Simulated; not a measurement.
# C₂H₄Br₂: relaxing the structure

The task is to find a stationary geometry of C₂H₄Br₂.

Method: RKS PBE0-D4/def2-TZVP; program: unnamed code, Gaussian basis.

Plan: relaxation at PBE0-D4/def2-TZVP.

1 further run of the same task is left out (set aside as unsound or not needed).

## 1. The starting structure

SMILES `BrCCBr`, 8 atoms, charge 0, spin multiplicity 1.

Atoms are counted from 1 here; the program's logs count them from 0.

Bond lengths: Br1–C2 1.955 Å, C2–C3 1.509 Å, C2–H5 1.090 Å, C2–H6 1.090 Å, C3–Br4 1.955 Å, C3–H7 1.090 Å, C3–H8 1.090 Å. Angles: Br1–C2–C3 109.4°, Br1–C2–H5 106.8°, Br1–C2–H6 106.9°, C3–C2–H5 111.8°, C3–C2–H6 111.8°, H5–C2–H6 109.8°, C2–C3–Br4 109.4°, C2–C3–H7 111.8°, C2–C3–H8 111.8°, Br4–C3–H7 107.0°, Br4–C3–H8 106.9°, H7–C3–H8 109.8°.

Coordinates:

```mol
C2H4Br2
  3D, bonds by distance, orders not assigned

  8  7  0  0  0  0  0  0  0  0999 V2000
   -1.1765    1.6056   -1.1867 Br  0  0
    0.2807    0.6051   -0.3517 C   0  0
   -0.2808   -0.6054    0.3519 C   0  0
    1.1777   -1.6023    1.1900 Br  0  0
    0.9698    0.3263   -1.1490 H   0  0
    0.7740    1.2848    0.3428 H   0  0
   -0.9736   -0.3276    1.1460 H   0  0
   -0.7713   -1.2866   -0.3433 H   0  0
  1  2  8  0
  2  3  8  0
  3  4  8  0
  2  5  8  0
  2  6  8  0
  3  7  8  0
  3  8  8  0
M  END
```

The start is a GFN2-xTB geometry.

## 2. Geometry optimisation, PBE0-D4/def2-TZVP

File in.yaml:

```yaml
crystal:
  periodic: [false, false, false]
  atoms:
    - {symbol: Br, position_ang: [-1.176460, 1.605600, -1.186740]}
    - {symbol: C, position_ang: [0.280670, 0.605150, -0.351660]}
    - {symbol: C, position_ang: [-0.280830, -0.605370, 0.351900]}
    - {symbol: Br, position_ang: [1.177670, -1.602320, 1.190040]}
    - {symbol: H, position_ang: [0.969800, 0.326330, -1.149040]}
    - {symbol: H, position_ang: [0.774030, 1.284800, 0.342790]}
    - {symbol: H, position_ang: [-0.973590, -0.327620, 1.146010]}
    - {symbol: H, position_ang: [-0.771300, -1.286570, -0.343310]}
basis:
  gaussian: {orbitals: def2-TZVP}
hamiltonian: {xc: pbe0, dispersion: d4}
relax: {f_tol: 0.005, max_steps: 150}
```

On the command line:

```console
> dft run in.yaml --threads 2 --pin off --events-out ev --progress --plain --max-ram 32768MiB --backend cuda --devices 0, --max-vram 18GiB
```

Q: Predict the results of all the runs planned. Wanted: point group; shift from the start; total energy; dispersion term; dipole moment.

The runs gave:

| quantity | value |
| --- | --- |
| point group | C2h |
| steps | 5 |
| shift from the start (rms) | 0.008 Å |
| total energy | -142214.3139 eV |
| dispersion term | -153 meV |
| dipole moment | 0.00 D |

**Reading.** The relaxed geometry lies 0.008 Å (rms) from the start; the bond that changed most is C2–C3, from 1.509 to 1.500 Å. No vibrations were run, so it is not proven to be a minimum. The largest Mulliken charge, -0.19 e, sits on C2.

**Sources of the measured values.**

NIST CCCBDB Release 22 (SRD 101), experimental dipoles reports, for the gas of C2H4Br2: dipole moment 1.04 D.

Wall times with 8 atoms in the input: PBE0-D4/def2-TZVPP single point, 4.5 s on 2 threads; PBE0-D4/def2-TZVP relaxation, 13 s on one NVIDIA H100 GPU, with 2 threads. They ran on 2 threads of AMD EPYC 7R13, plus one NVIDIA H100 GPU for one of the runs. This isn't a like-for-like benchmark. The hosts and some GPUs were shared, so the times are rough. The program was a development build.
